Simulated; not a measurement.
# Fe8N (I4/mmm): which magnetic order lies lowest

Aim: at the geometry relaxed with parallel moments, start Fe8N (I4/mmm) in several magnetic orders and compare their energies.

Program: an electronic-structure code. Level of theory: DFT PBE, scalar-relativistic, plane waves, PAW. These are calculated values, not measurements.

## (1) Starting point

The structure is tetragonal, space group I4/mmm (No. 139). Conventional cell: a = 5.677 Å, b = 5.677 Å, c = 6.210 Å, α = 90.00°, β = 90.00°, γ = 90.00°. Fe (site symmetry -4m2) has 12 Fe at 2.54 to 2.85 Å as nearest neighbours. Fe (site symmetry 4mm) is surrounded by 1 N at 1.83 Å. Around Fe (site symmetry m2m) lie 1 N at 1.95 Å. N (site symmetry 4/mmm) has 6 Fe at 1.83 to 1.95 Å as nearest neighbours.

As a file:

```cif
data_structure
_symmetry_space_group_name_H-M 'P 1'
_symmetry_Int_Tables_number 1
_cell_length_a 5.0752
_cell_length_b 5.0752
_cell_length_c 5.0752
_cell_angle_alpha 111.980
_cell_angle_beta 111.980
_cell_angle_gamma 104.562
_cell_volume 100.08
loop_
_atom_site_label
_atom_site_type_symbol
_atom_site_fract_x
_atom_site_fract_y
_atom_site_fract_z
_atom_site_occupancy
Fe1 Fe 0.25000 0.75000 0.50000 1
Fe2 Fe 0.29395 0.29395 0.00000 1
Fe3 Fe 0.70605 0.70605 0.00000 1
Fe4 Fe 0.24265 0.24265 0.48530 1
Fe5 Fe 0.24265 0.75735 0.00000 1
Fe6 Fe 0.75735 0.24265 0.00000 1
Fe7 Fe 0.75735 0.75735 0.51470 1
Fe8 Fe 0.75000 0.25000 0.50000 1
N1 N 0.00000 0.00000 0.00000 1
```

This cell comes from an earlier session at PBE: 11.120 Å³/atom at 0.01 GPa, on a 8×8×8 mesh.

## (2) Ferrimagnetic, in the cell as typed

input.yaml reads:

```yaml
crystal:
  lattice:
    - [-2.8387290509, 2.8387290509, 3.104945393]
    - [2.8387290509, -2.8387290509, 3.104945393]
    - [2.8387290509, 2.8387290509, -3.104945393]
  atoms:
    - { symbol: Fe, position: [0.25, 0.75, 0.5], spin: 2.5 }
    - { symbol: Fe, position: [0.2939529876, 0.2939529876, 0.0], spin: -2.5 }
    - { symbol: Fe, position: [0.7060470124, 0.7060470124, 0.0], spin: -2.5 }
    - { symbol: Fe, position: [0.242652439, 0.242652439, 0.485304878], spin: 2.5 }
    - { symbol: Fe, position: [0.242652439, 0.757347561, 0.0], spin: 2.5 }
    - { symbol: Fe, position: [0.757347561, 0.242652439, 0.0], spin: 2.5 }
    - { symbol: Fe, position: [0.757347561, 0.757347561, 0.514695122], spin: 2.5 }
    - { symbol: Fe, position: [0.75, 0.25, 0.5], spin: 2.5 }
    - { symbol: "N", position: [0.0, 0.0, 0.0] }
basis:
  ecutwfc: 420
  ecutrho_ratio: 4
kpoints:
  mp_grid: { grid: [8, 8, 8] }
hamiltonian:
  xc: pbe
scf:
  occupations: { method: gaussian, width: 0.05 }
  lower_state_search: "off"
output:
  forces: true
  stress: true
  eigenvalues: true
  populations: true
magnetization:
  spin_polarized: true
```

Run with:

```console
> dft run input.yaml --threads 2 --pin off --max-ram 5120MiB --backend cpu --events-out ev --progress --plain --runs-dir out
```

Standard output:

```text
Warning: RAYON_NUM_THREADS=2 ignored (pool sized by the plan → 2); use --threads N
Engine: dft, x86_64-unknown-linux-gnu
Pseudopotentials: kind: paw
Pseudopotential: Fe, paw, valence charge 16, recommended cutoff 420 eV (normal), Fe.paw
Pseudopotential: N, paw, valence charge 5, recommended cutoff 420 eV (normal), N.paw
Functional definition: PBE
  parameter kappa = 0.804
  parameter beta = 0.06672455060314922
  exchange = pbe_x(kappa = kappa, mu = beta*pi^2/3)
  correlation = pbe_c(beta = beta)
Crystal: 9 atoms, lattice volume = 100.083 Å³
Basis set: ecut = 420 eV, 1987 PW (Γ), exchange–correlation on 72×72×72 points (8 copies of the dense FFT grid, shifted against one another)
Bands: 92, of which v1, the nominal top of the filled ones, is band 67 counted from 1 (66 counted from 0)
Symmetry: 16 space group operations
Space group: I4/mmm (ITA 139), of the structure as read, at distance tolerance 4.6e-5 Å
Magnetic group: BNS 139.531 (UNI 1191), of the structure as read, at distance tolerance 4.6e-5 Å
k-points: 59 of 512
Non-local potential: Fe, projectors of the file, l = 0: 3, l = 1: 2, l = 2: 3, l = 3: 1
Non-local potential: N, projectors of the file, l = 0: 2, l = 1: 2, l = 2: 1
PAW form: soft (Blöchl's): semilocal exchange-correlation on the pseudo side does not see the compensation charge
PAW one-centre angular grid: Fe, 590 points (default); XC on 64 Gauss nodes
PAW one-centre angular grid: N, 110 points (default); XC on 64 Gauss nodes
Initial density: superposition of atomic densities (chi_scale 0.1, normalization cell, long waves kept (reshape's long-wave potential 0.04 eV rms))
Starting moments: Σ|m| = 20 μB on 8 of 9 sites
Initial wavefunctions: pseudopotential atomic-orbital guess
Functional: x = pbe(κ = 0.804, μ = 0.2195149727645171), c = pbe(β = 0.06672455060314922)
SCF iter   1: F=—  HF=-36227.097808 eV  |F-HF|=—  |Δ(HF+E_count)|=         —  Δρ=5.80e-2 (↑4.13e-2 ↓5.80e-2)  dr2=1.11e1  dr2_m=5.41e-1  M=9.047 μB ∫|m|=17.763 μB  β_m=0.30  ethr=3.10e-3  ⟨swp⟩=4.6  Hψ=32662  notcnv=0  defer=576
preconditioner: auto → Kerker (q_TF=auto, 2.861 Å⁻¹)  [metal: Δε(μ)=0.002 eV  Ē_g=7.745 eV  σ=0.050 eV  W_gap=0.02  n_scr=42 (ndim 8)  ℏωp=30.8 eV  f_vac=0.000  D(μ)=13.20/eV (n_scr^D=192)]
spin=Collinear: Kerker preconditioning applied to the charge; magnetization (m = ρ↑ − ρ↓) channel mixes plain (no charge-response kernel on spin).
SCF iter   2: F=—  HF=-36227.611892 eV  |F-HF|=—  |Δ(HF+E_count)|=   5.14e-1  Δρ=8.31e-2 (↑7.40e-2 ↓8.31e-2)  dr2=2.08e1  dr2_m=1.32e0  M=9.334 μB ∫|m|=16.742 μB  β_m=0.30  ethr=3.10e-3  ⟨swp⟩=2.5  Hψ=14725  notcnv=0  defer=1582
SCF iter   3: F=—  HF=-36227.122670 eV  |F-HF|=—  |Δ(HF+E_count)|=   4.89e-1  Δρ=3.22e-2 (↑2.60e-2 ↓3.22e-2)  dr2=3.58e0  dr2_m=2.12e-1  M=9.320 μB ∫|m|=17.580 μB  β_m=0.30  ethr=3.10e-3  ⟨swp⟩=2.6  Hψ=15762  notcnv=0  defer=1569
SCF iter   4: F=—  HF=-36226.850047 eV  |F-HF|=—  |Δ(HF+E_count)|=   2.73e-1  Δρ=3.23e-2 (↑2.07e-2 ↓3.23e-2)  dr2=1.93e0  dr2_m=2.47e-1  M=8.982 μB ∫|m|=17.688 μB  β_m=0.30  ethr=2.69e-3  ⟨swp⟩=2.0  Hψ=13867  notcnv=0  defer=1574
SCF iter   5: F=—  HF=-36226.889316 eV  |F-HF|=—  |Δ(HF+E_count)|=   3.93e-2  Δρ=2.75e-2 (↑2.75e-2 ↓1.50e-2)  dr2=1.12e0  dr2_m=2.08e-1  M=9.707 μB ∫|m|=17.578 μB  β_m=0.30  ethr=1.45e-3  ⟨swp⟩=2.0  Hψ=12326  notcnv=0  defer=1575
SCF iter   6: F=—  HF=-36226.883327 eV  |F-HF|=—  |Δ(HF+E_count)|=   5.99e-3  Δρ=1.32e-2 (↑1.32e-2 ↓1.29e-2)  dr2=1.16e-1  dr2_m=1.31e-1  M=9.567 μB ∫|m|=17.608 μB  β_m=0.30  ethr=8.46e-4  ⟨swp⟩=2.0  Hψ=12453  notcnv=0  defer=1583
SCF iter   7: F=—  HF=-36226.911267 eV  |F-HF|=—  |Δ(HF+E_count)|=   2.79e-2  Δρ=1.01e-2 (↑1.01e-2 ↓9.68e-3)  dr2=1.36e-2  dr2_m=8.47e-2  M=9.577 μB ∫|m|=17.633 μB  β_m=0.30  ethr=8.69e-5  ⟨swp⟩=2.1  Hψ=15600  notcnv=0  defer=1584
SCF iter   8: F=—  HF=-36226.932837 eV  |F-HF|=—  |Δ(HF+E_count)|=   2.16e-2  Δρ=9.16e-3 (↑9.16e-3 ↓8.19e-3)  dr2=2.99e-3  dr2_m=6.84e-2  M=9.661 μB ∫|m|=17.621 μB  β_m=0.30  ethr=1.02e-5  ⟨swp⟩=2.2  Hψ=14089  notcnv=0  defer=1583
SCF iter   9: F=—  HF=-36226.947912 eV  |F-HF|=—  |Δ(HF+E_count)|=   1.51e-2  Δρ=7.54e-3 (↑7.54e-3 ↓7.46e-3)  dr2=4.78e-4  dr2_m=5.12e-2  M=9.710 μB ∫|m|=17.620 μB  β_m=0.30  ethr=2.25e-6  ⟨swp⟩=2.0  Hψ=13482  notcnv=0  defer=1583
SCF iter  10: F=—  HF=-36226.959197 eV  |F-HF|=—  |Δ(HF+E_count)|=   1.13e-2  Δρ=6.81e-3 (↑6.57e-3 ↓6.81e-3)  dr2=2.64e-4  dr2_m=4.10e-2  M=9.760 μB ∫|m|=17.612 μB  β_m=0.30  ethr=3.59e-7  ⟨swp⟩=2.0  Hψ=17707  notcnv=0  defer=1583
[... 1 line left out ...]
spin-set hold released at iteration 10 (site moments contracting): the magnetisation degrees of freedom join the quasi-Newton model from the next iteration; the mixer history was flushed
[... 3 lines left out ...]
SCF iter  14: F=—  HF=-36226.991502 eV  |F-HF|=—  |Δ(HF+E_count)|=   2.11e-3  Δρ=5.56e-3 (↑1.98e-3 ↓5.56e-3)  dr2=3.06e-2  dr2_m=8.76e-3  M=10.231 μB ∫|m|=17.501 μB  β_m=0.44  ethr=1.99e-7  ⟨swp⟩=2.9  Hψ=21563  notcnv=0  defer=1577
SCF iter  15: F=—  HF=-36226.995901 eV  |F-HF|=—  |Δ(HF+E_count)|=   4.40e-3  Δρ=4.84e-3 (↑1.83e-3 ↓4.84e-3)  dr2=2.97e-2  dr2_m=5.71e-3  M=10.514 μB ∫|m|=17.442 μB  β_m=0.48  ethr=1.99e-7  ⟨swp⟩=2.9  Hψ=20914  notcnv=0  defer=1574
SCF iter  16: F=—  HF=-36226.996998 eV  |F-HF|=—  |Δ(HF+E_count)|=   1.10e-3  Δρ=4.54e-3 (↑1.62e-3 ↓4.54e-3)  dr2=3.04e-2  dr2_m=4.01e-3  M=10.602 μB ∫|m|=17.419 μB  β_m=0.70  ethr=1.99e-7  ⟨swp⟩=2.0  Hψ=15747  notcnv=0  defer=1571
SCF iter  17: F=—  HF=-36226.996722 eV  |F-HF|=—  |Δ(HF+E_count)|=   2.76e-4  Δρ=2.43e-3 (↑7.85e-4 ↓2.43e-3)  dr2=9.25e-3  dr2_m=8.84e-4  M=10.690 μB ∫|m|=17.383 μB  β_m=0.60  ethr=1.99e-7  ⟨swp⟩=2.7  Hψ=18249  notcnv=0  defer=1571
SCF iter  18: F=—  HF=-36226.996158 eV  |F-HF|=—  |Δ(HF+E_count)|=   5.64e-4  Δρ=2.38e-4 (↑2.38e-4 ↓1.74e-4)  dr2=1.26e-4  dr2_m=8.10e-6  M=10.710 μB ∫|m|=17.375 μB  β_m=0.80  ethr=1.99e-7  ⟨swp⟩=2.0  Hψ=17092  notcnv=0  defer=1570
SCF iter  19: F=—  HF=-36226.996164 eV  |F-HF|=—  |Δ(HF+E_count)|=   5.65e-6  Δρ=1.12e-4 (↑1.12e-4 ↓9.58e-5)  dr2=3.57e-5  dr2_m=1.15e-6  M=10.709 μB ∫|m|=17.375 μB  β_m=0.90  ethr=9.46e-8  ⟨swp⟩=1.4  Hψ=9660  notcnv=0  defer=1570
SCF iter  20: F=—  HF=-36226.996175 eV  |F-HF|=—  |Δ(HF+E_count)|=   1.11e-5  Δρ=8.99e-5 (↑5.88e-5 ↓8.99e-5)  dr2=2.32e-5  dr2_m=6.30e-7  M=10.709 μB ∫|m|=17.376 μB  β_m=0.81  ethr=2.68e-8  ⟨swp⟩=1.7  Hψ=10710  notcnv=0  defer=1569
SCF iter  21: F=—  HF=-36226.996174 eV  |F-HF|=—  |Δ(HF+E_count)|=   4.33e-7  Δρ=7.97e-5 (↑3.14e-5 ↓7.97e-5)  dr2=1.32e-5  dr2_m=6.22e-7  M=10.710 μB ∫|m|=17.376 μB  β_m=0.81  ethr=1.74e-8  ⟨swp⟩=1.0  Hψ=9286  notcnv=0  defer=1569
SCF iter  22: F=—  HF=-36226.996174 eV  |F-HF|=—  |Δ(HF+E_count)|=   5.36e-7  Δρ=2.01e-5 (↑1.59e-5 ↓2.01e-5)  dr2=1.34e-6  dr2_m=2.84e-8  M=10.711 μB ∫|m|=17.375 μB  β_m=0.64  ethr=9.92e-9  ⟨swp⟩=1.1  Hψ=9304  notcnv=0  defer=1569
SCF iter  23: F=-36226.996174 eV  HF=-36226.996174 eV  |F-HF|=4.90e-9  |Δ(HF+E_count)|=   6.54e-8  Δρ=2.52e-6 (↑1.07e-6 ↓2.52e-6)  dr2=7.35e-9  dr2_m=1.36e-9  M=10.711 μB ∫|m|=17.375 μB  ethr=7.52e-11  ⟨swp⟩=8.2  Hψ=44881  notcnv=0
SCF 1 converged in 23 iterations: F = -36226.996174 eV  dr2 = 7.35e-9
SCF converged after 23 iterations
Magnetization: 10.7106 μB (71.8553 up, 61.1447 down)
Absolute magnetization: 17.3766 μB (∫|ρ↑−ρ↓|, with the PAW one-centre terms)
Spin contamination: 2.8002 ħ² per cell (⟨S²⟩ above its minimum at these occupations)
Per-site moments (μB) at R_I (Å): [(2.620862396482156, 1.0470386951459163), (-1.2826224204543608, 0.752984079050945), (-1.2826224204543608, 0.7529840790509451), (1.9915338438206724, 0.8036696162519696), (1.991533843820671, 0.8036696162519695), (1.9915338438206707, 0.8036696162519695), (1.991533843820673, 0.8036696162519696), (2.6208623964821554, 1.0470386951459163), (-0.0017488139552245207, 0.752984079050945)]
Free energy (F): -36226.996174 eV
Harris-Foulkes:  -36226.996174 eV  (|F-HF|=4.90e-9)
Internal energy: -36226.983851 eV  (E = F + TS)
E sigma→0 (E₀):  -36226.990012 eV
Entropy (-TS):   -0.012323 eV (-1.369 meV/atom)
Fermi energy:    17.758738 eV
--- Per-component energies (eV) ---
  E_band       = -1795.978936
  E_kinetic    = 2928.326538
  E_local      = -17285.438289  (includes V_loc(G=0)·N_el)
  E_nonlocal   = 1795.609272
  E_hartree    = 7229.789250
  E_xc         = -1000.876499
  E_vxc        = -1287.837707  (∫ρ·V_xc dr)
  E_paw        = -11055.725408  (= ΣΔE_a)
  E_vpaw       = -2406.228322  (= ΣTr[D̂ρ^β])
  E_aug_tail   = 0.006838  (compensation charges beyond the density's cutoff)
  E_ewald      = -18838.675554
  E_smearing   = -0.012323  (= −TS)
  E_closure    = 0.000000  (closes the sum)
  Σ components = -36226.996174   (vs F -36226.996174, Δ=0.00e0)
--- Forces (eV/Å), atoms counted from 1 ---
  atom   1  Fe     0.00000000     0.00000000     0.00000000
  atom   2  Fe     0.00000000    -0.00000000     0.25125912
  atom   3  Fe     0.00000000    -0.00000000    -0.25125912
  atom   4  Fe    -0.22473886    -0.22473886     0.00000000
  atom   5  Fe     0.22473886    -0.22473886    -0.00000000
  atom   6  Fe    -0.22473886     0.22473886    -0.00000000
  atom   7  Fe     0.22473886     0.22473886     0.00000000
  atom   8  Fe    -0.00000000     0.00000000     0.00000000
  atom   9  N     -0.00000000    -0.00000000     0.00000000
  max |Σ_I F_I| component: 1.12e-16 eV/Å
--- Stress (GPa, compression-positive) ---
       -5.013136       0.000000      -0.000000
        0.000000      -5.013136       0.000000
        0.000000      -0.000000      -1.768479
  P = ⅓ Tr σ = -3.9316 GPa (-39.316 kbar)
--- Band table (eV; the first three rows and the last of 118) ---
  k-point 0 ↑: bands = ["-70.6410", "-70.6303", "-70.5264", "-70.5264", "-70.5251", "-70.5220", "-68.6022", "-68.5920", "-36.8568", "-36.8243", "-36.8243", "-36.7610", "-36.7549", "-36.7549", "-36.7332", "-36.7332", "-36.7059", "-36.6550", "-36.5015", "-36.4828", "-36.4828", "-36.4620", "-36.3754", "-36.3702", "-36.3702", "-36.3610", "-34.9386", "-34.8486", "-34.5888", "-34.5888", "-34.5817", "-34.5817", "0.9843", "10.3042", "10.4652", "10.4652", "10.6085", "13.0261", "13.1120", "13.1790", "13.2949", "13.8016", "13.8016", "13.9592", "14.1613", "14.1613", "14.5085", "14.5463", "14.7822", "15.3513", "15.3513", "15.5796", "16.0653", "16.0786", "16.0907", "16.0907", "16.1934", "16.1934", "16.3857", "16.5138", "16.5848", "16.6023", "16.6047", "16.6047", "17.1345", "17.1345", "17.1511", "17.3385", "17.6372", "17.6747", "17.6747", "17.8013", "17.9526", "17.9526", "18.3104", "18.3737", "18.6490", "18.8702", "18.8702", "19.9279", "20.9228", "20.9228", "23.0117", "23.8065", "24.5203", "24.7455", "24.7455", "25.2295", "27.5671", "27.7764", "29.9407", "29.9407"]
[... 3 lines left out ...]
--- Löwdin populations: 9 sites ---
  site symbol       q [e]    m [muB]
     0     Fe     15.6995     2.6576
     1     Fe     15.7145    -1.5089
     2     Fe     15.7145    -1.5089
     3     Fe     15.6878     2.1693
     4     Fe     15.6878     2.1693
     5     Fe     15.6878     2.1693
     6     Fe     15.6878     2.1693
     7     Fe     15.6995     2.6576
     8      N      5.7092     0.0101
  spilling = 0.012869 (of n_electrons = 133.000000)
```

Wall time 2.5 min (2 threads of Intel Xeon at 2.50GHz (Skylake/Cascade Lake), shared host); peak memory 0.97 GiB.

This gives: volume 11.120 Å³/atom, pressure -3.93 GPa, metallic, moments in the atoms' spheres Fe 2.62, -1.28, 1.99 μB.

In this order, neighbours among magnetic atoms: 4.25 of 8.25 parallel, 2 of 4 parallel (shell by shell, nearest first).

[end of part 1 of 4]
